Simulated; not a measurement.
# GaH₅SSi: one molecule under many settings

Aim: run GaH₅SSi under a spread of inputs, and see what each costs and gives.

Computed with an electronic-structure code, Gaussian basis. Level: the settings change from run to run.

## Step 1: The geometry

The geometry comes from an earlier relaxation with PBE0-D4 in a triple-zeta def2 set; it is a stationary point, not always the lowest conformer.

8 atoms, charge 0, spin multiplicity 1.

Atoms are counted from 1 here; the program's logs count them from 0.

Bond lengths: Si1–Ga2 2.404 Å, Si1–H4 1.488 Å, Si1–H5 1.489 Å, Si1–H6 1.489 Å, Ga2–S3 2.205 Å, Ga2–H7 1.565 Å, S3–H8 1.343 Å. Angles: Ga2–Si1–H4 110.9°, Ga2–Si1–H5 110.5°, Ga2–Si1–H6 110.6°, H4–Si1–H5 108.4°, H4–Si1–H6 108.4°, H5–Si1–H6 108.0°, Si1–Ga2–S3 118.6°, Si1–Ga2–H7 128.2°, S3–Ga2–H7 113.2°, Ga2–S3–H8 95.4°.

## Step 2: CCSD/def2-TZVPD

Options: correlated electrons set to all.

Contents of in.yaml:

```yaml
crystal:
  periodic: [false, false, false]
  atoms:
    - {symbol: Si, position_ang: [-0.753366, 0.837058, -0.688603]}
    - {symbol: Ga, position_ang: [0.980391, -0.020084, 0.739087]}
    - {symbol: S, position_ang: [1.059208, -2.190425, 1.118035]}
    - {symbol: H, position_ang: [-1.633924, -0.261100, -1.172062]}
    - {symbol: H, position_ang: [-0.163258, 1.522249, -1.871683]}
    - {symbol: H, position_ang: [-1.592483, 1.825690, 0.043366]}
    - {symbol: H, position_ang: [2.112474, 0.775584, 1.470706]}
    - {symbol: H, position_ang: [-0.009053, -2.488983, 0.361174]}
basis:
  gaussian: {orbitals: def2-TZVPD}
hamiltonian: {xc: {name: HF}}
correlation: {method: ccsd, electrons: all}
```

The run is started by

```console
> dft run in.yaml --threads 2 --pin off --events-out ev --progress --plain --max-ram 4352MiB
```

Log:

```text
Functional definition: HF
  name "HF"
  cite "Fock, Z. Phys. 61, 126 (1930) doi:10.1007/BF01340294"
  parent pbe
  exchange = exact_x
  correlation = 0
1267 factors; integrals over basis functions are off by at most 8.6e-4 eV
mean field evaluation 1: about -71092.9552 eV, gradient 1.8e1 eV
mean field evaluation 2: about -71093.0004 eV, gradient 1.8e1 eV
mean field evaluation 4: about -71094.5677 eV, gradient 3.6e0 eV
mean field evaluation 8: about -71094.6147 eV, gradient 2.5e-1 eV
mean field evaluation 16: about -71092.9553 eV, gradient 1.8e1 eV
mean field -71094.61514449 eV, -2612.6789168992 hartree, gradient 1.8e-6 eV, S^2 0.000000; 0 other end points of the search recorded, 0 dependent functions left out
reference -71094.61514449 eV, -2612.6789168992 hartree; 33, 33 occupied and 155, 155 virtual orbitals, 1267 factors
second order -24.03239318 eV of doubles, -0.00000000 eV of singles
cycle   1  -23.66394008 eV  change    3.7e-1 eV  update   1.2e-1
cycle   2  -24.51370586 eV  change   -8.5e-1 eV  update   4.2e-2
cycle   3  -24.63205926 eV  change   -1.2e-1 eV  update   2.0e-2
cycle   4  -24.60810004 eV  change    2.4e-2 eV  update   5.1e-3
cycle   5  -24.60513201 eV  change    3.0e-3 eV  update   2.1e-3
cycle   6  -24.60614293 eV  change   -1.0e-3 eV  update   7.2e-4
cycle   7  -24.60555074 eV  change    5.9e-4 eV  update   2.9e-4
cycle   8  -24.60551210 eV  change    3.9e-5 eV  update   1.2e-4
cycle   9  -24.60561966 eV  change   -1.1e-4 eV  update   4.4e-5
cycle  10  -24.60559907 eV  change    2.1e-5 eV  update   1.4e-5
Total energy: -71119.22074357 eV, -2613.5831559869 hartree
```

Wall time 1.8 min (2 threads of Intel Xeon Platinum 8259CL at 2.50GHz, shared host); peak memory 3.8 GiB.

T1 0.010.

## Step 3: r2SCAN0/def2-mTZVP

Options: D4 dispersion, high accuracy, the search for lower states set to off.

Edit in.yaml of step 2 so:

```diff
@@ -12,4 +12,6 @@
 basis:
-  gaussian: {orbitals: def2-TZVPD}
-hamiltonian: {xc: {name: HF}}
-correlation: {method: ccsd, electrons: all}
+  gaussian: {orbitals: def2-mTZVP}
+hamiltonian: {xc: {name: r2SCAN0}, dispersion: d4}
+accuracy: high
+scf: {lower_state_search: off}
+output: {forces: true}
```

Launched as before.

Log, shortened:

```text
Functional definition: r2SCAN0
  name "r2SCAN0"
  cite "Bursch, Neugebauer, Ehlert & Grimme, J. Chem. Phys. 156, 134105 (2022) doi:10.1063/5.0086040"
  cite "Furness, Kaplan, Ning, Perdew & Sun, J. Phys. Chem. Lett. 11, 8208 (2020) doi:10.1021/acs.jpclett.0c02405"
  cite "Furness, Kaplan, Ning, Perdew & Sun, J. Phys. Chem. Lett. 11, 9248 (2020) doi:10.1021/acs.jpclett.0c03077"
  parent r2scan
[...]
1862 factors; integrals over basis functions are off by at most 9.0e-9 eV
[...]
mean field -71170.59601293 eV, -2615.4711623125 hartree, gradient 5.1e-8 eV, S^2 0.000000; 0 other end points of the search recorded, 0 dependent functions left out
[...]
reference -71170.59601368 eV, -2615.4711623401 hartree; 33, 33 occupied and 62, 62 virtual orbitals, 1862 factors
Total energy: -71170.64758094 eV, -2615.4730574020 hartree
Atom 0 at    -0.753366     0.837058    -0.688603 Å, force     0.006261     0.014314     0.002424 eV/Å
Atom 1 at     0.980391    -0.020084     0.739087 Å, force     0.026669     0.020487     0.017109 eV/Å
Atom 2 at     1.059208    -2.190425     1.118035 Å, force     0.081801     0.107551     0.045374 eV/Å
Atom 3 at    -1.633924    -0.261100    -1.172062 Å, force     0.045703     0.067149     0.023405 eV/Å
Atom 4 at    -0.163258     1.522249    -1.871683 Å, force    -0.042971    -0.040181     0.065857 eV/Å
Atom 5 at    -1.592483     1.825690     0.043366 Å, force     0.043542    -0.058852    -0.049860 eV/Å
Atom 6 at     2.112474     0.775584     1.470706 Å, force    -0.063985    -0.044897    -0.041432 eV/Å
Atom 7 at    -0.009053    -2.488983     0.361174 Å, force    -0.097021    -0.065571    -0.062876 eV/Å
Dipole moment:    -0.177191     0.192769    -0.161098 e Å
Checks for a lower state left out: stability, starts, cluster_reference, orbital_swaps, neighbouring_geometries, increment
```

Wall time 9 s (2 threads of Intel Xeon Platinum 8259CL at 2.50GHz, shared host); peak memory 0.3 GiB.

Largest force 0.143 eV/Å, dipole 1.48 D.

## Step 4: r2SCAN/ANO-RCC-VTZP

Set apart from the defaults: atoms shaken by 0.08 Å, high accuracy.

Contents of in.yaml:

```yaml
crystal:
  periodic: [false, false, false]
  atoms:
    - {symbol: Si, position_ang: [-0.710359, 0.896258, -0.580119]}
    - {symbol: Ga, position_ang: [1.032957, -0.010236, 0.813272]}
    - {symbol: S, position_ang: [0.939939, -2.222729, 1.240606]}
    - {symbol: H, position_ang: [-1.694787, -0.221726, -1.184469]}
    - {symbol: H, position_ang: [-0.091637, 1.466450, -1.869570]}
    - {symbol: H, position_ang: [-1.572083, 1.838780, -0.037036]}
    - {symbol: H, position_ang: [1.987287, 0.845004, 1.473030]}
    - {symbol: H, position_ang: [0.017817, -2.311697, 0.459520]}
basis:
  gaussian: {orbitals: ANO-RCC-VTZP}
hamiltonian: {xc: {name: r2SCAN}}
accuracy: high
output: {forces: true}
```

Launched as before.

Log, shortened:

```text
Functional definition: r2SCAN
  name "r2SCAN"
  cite "Furness, Kaplan, Ning, Perdew & Sun, J. Phys. Chem. Lett. 11, 8208 (2020) doi:10.1021/acs.jpclett.0c02405"
  cite "Furness, Kaplan, Ning, Perdew & Sun, J. Phys. Chem. Lett. 11, 9248 (2020) doi:10.1021/acs.jpclett.0c03077"
  parent r2scan
[...]
3328 factors; integrals over basis functions are off by at most 4.1e-9 eV
[...]
mean field -71735.53507824 eV, -2636.2322900332 hartree, gradient 1.7e-8 eV, S^2 0.000000; 0 other end points of the search recorded, 0 dependent functions left out
[...]
reference -71735.53507989 eV, -2636.2322900940 hartree; 33, 33 occupied and 148, 148 virtual orbitals, 3328 factors
Total energy: -71735.53507989 eV, -2636.2322900940 hartree
Relativity: scalar
Atom 0 at    -0.710359     0.896258    -0.580119 Å, force     0.509335    -2.618474    -2.539887 eV/Å
Atom 1 at     1.032957    -0.010236     0.813272 Å, force    -1.635668    -1.368598    -0.598191 eV/Å
Atom 2 at     0.939939    -2.222729     1.240606 Å, force     3.832886     1.289439     2.889304 eV/Å
Atom 3 at    -1.694787    -0.221726    -1.184469 Å, force     0.999451     0.919765     0.730548 eV/Å
Atom 4 at    -0.091637     1.466450    -1.869570 Å, force    -0.197722    -0.107219     0.731731 eV/Å
Atom 5 at    -1.572083     1.838780    -0.037036 Å, force    -1.126690     1.578200     1.024102 eV/Å
Atom 6 at     1.987287     0.845004     1.473030 Å, force     1.415738     0.868909     0.888740 eV/Å
Atom 7 at     0.017817    -2.311697     0.459520 Å, force    -3.797331    -0.562022    -3.126347 eV/Å
Dipole moment:     0.014426     0.217816    -0.010859 e Å
```

Run time: 5.4 min. Hardware: 2 threads of Intel Xeon Platinum 8259CL at 2.50GHz, shared host; peak memory 0.99 GiB.

Largest force 4.970 eV/Å, dipole 1.05 D.

## Step 5: SVWN5/def2-TZVPP

Set apart from the defaults: unrestricted orbitals.

Contents of in.yaml:

```yaml
crystal:
  periodic: [false, false, false]
  atoms:
    - {symbol: Si, position_ang: [-0.753366, 0.837058, -0.688603]}
    - {symbol: Ga, position_ang: [0.980391, -0.020084, 0.739087]}
    - {symbol: S, position_ang: [1.059208, -2.190425, 1.118035]}
    - {symbol: H, position_ang: [-1.633924, -0.261100, -1.172062]}
    - {symbol: H, position_ang: [-0.163258, 1.522249, -1.871683]}
    - {symbol: H, position_ang: [-1.592483, 1.825690, 0.043366]}
    - {symbol: H, position_ang: [2.112474, 0.775584, 1.470706]}
    - {symbol: H, position_ang: [-0.009053, -2.488983, 0.361174]}
basis:
  gaussian: {orbitals: def2-TZVPP}
magnetization: {spin_polarized: true, initial_magnetization: 0}
hamiltonian: {xc: {name: SVWN5}}
output: {forces: true}
```

The command is unchanged.

Log, shortened:

```text
Functional definition: SVWN5
  name "SVWN5"
  cite "Dirac, Proc. Camb. Phil. Soc. 26, 376 (1930) doi:10.1017/S0305004100016108"
  cite "Slater, Phys. Rev. 81, 385 (1951) doi:10.1103/PhysRev.81.385"
  cite "Vosko, Wilk & Nusair, Can. J. Phys. 58, 1200 (1980) doi:10.1139/p80-159"
[...]
1235 factors; their error is unknown
[...]
mean field -71022.05257134 eV, -2610.0122915206 hartree, gradient 2.6e-5 eV, S^2 0.000000; 0 other end points of the search recorded, 0 dependent functions left out
[...]
reference -71022.05261289 eV, -2610.0122930474 hartree; 33, 33 occupied and 169, 169 virtual orbitals, 1235 factors
Total energy: -71022.05261289 eV, -2610.0122930474 hartree
Atom 0 at    -0.753366     0.837058    -0.688603 Å, force     0.305009    -0.187519     0.257030 eV/Å
Atom 1 at     0.980391    -0.020084     0.739087 Å, force    -0.174382    -0.103420    -0.115781 eV/Å
Atom 2 at     1.059208    -2.190425     1.118035 Å, force     0.257768     0.346840     0.142058 eV/Å
Atom 3 at    -1.633924    -0.261100    -1.172062 Å, force    -0.077275    -0.104007    -0.041423 eV/Å
Atom 4 at    -0.163258     1.522249    -1.871683 Å, force     0.059286     0.062932    -0.099558 eV/Å
Atom 5 at    -1.592483     1.825690     0.043366 Å, force    -0.066936     0.089508     0.069625 eV/Å
Atom 6 at     2.112474     0.775584     1.470706 Å, force    -0.051954    -0.074093    -0.028075 eV/Å
Atom 7 at    -0.009053    -2.488983     0.361174 Å, force    -0.251515    -0.030240    -0.183876 eV/Å
Dipole moment:    -0.145826     0.130825    -0.128454 e Å
```

It took 2.9 s on 2 threads of Intel Xeon Platinum 8259CL at 2.50GHz, shared host; peak memory 0.3 GiB.

Largest force 0.455 eV/Å, dipole 1.13 D, ⟨S²⟩ 0.000.

## Step 6: BHLYP/pcseg-2

Set apart from the defaults: charge -1, multiplicity 2, D3(BJ) dispersion.

Edit in.yaml of step 5 so:

```diff
@@ -12,5 +12,5 @@
 basis:
-  gaussian: {orbitals: def2-TZVPP}
-magnetization: {spin_polarized: true, initial_magnetization: 0}
-hamiltonian: {xc: {name: SVWN5}}
-output: {forces: true}
+  gaussian: {orbitals: pcseg-2}
+total_charge: -1
+magnetization: {spin_polarized: true, initial_magnetization: 1}
+hamiltonian: {xc: {name: BHLYP}, dispersion: d3bj}
```

Same command.

Log:

```text
Functional definition: BHLYP
  name "BHLYP"
  cite "Becke, J. Chem. Phys. 98, 1372 (1993) doi:10.1063/1.464304"
  cite "Becke, Phys. Rev. A 38, 3098 (1988) doi:10.1103/PhysRevA.38.3098"
  cite "Lee, Yang & Parr, Phys. Rev. B 37, 785 (1988) doi:10.1103/PhysRevB.37.785"
  parameter a = 0.5
  exchange = (1 - a)*b88_x + a*exact_x
  correlation = lyp_c
1324 factors; their error is unknown
mean field evaluation 1: about -71172.8640 eV, gradient 1.1e1 eV
mean field evaluation 2: about -71173.3777 eV, gradient 7.9e0 eV
mean field evaluation 4: about -71173.5748 eV, gradient 4.0e-1 eV
mean field evaluation 8: about -71174.3665 eV, gradient 3.3e-1 eV
mean field evaluation 16: about -71174.3667 eV, gradient 2.1e-4 eV
mean field -71174.36673903 eV, -2615.6097339409 hartree, gradient 2.7e-5 eV, S^2 0.754570; 0 other end points of the search recorded, 0 dependent functions left out
reference -71174.36693631 eV, -2615.6097411907 hartree; 34, 33 occupied and 147, 148 virtual orbitals, 1324 factors
Total energy: -71174.64901156 eV, -2615.6201072649 hartree
```

Run time: 7.5 s. Hardware: 2 threads of Intel Xeon Platinum 8259CL at 2.50GHz, shared host; peak memory 0.64 GiB.

⟨S²⟩ 0.755.

[end of part 1 of 2]
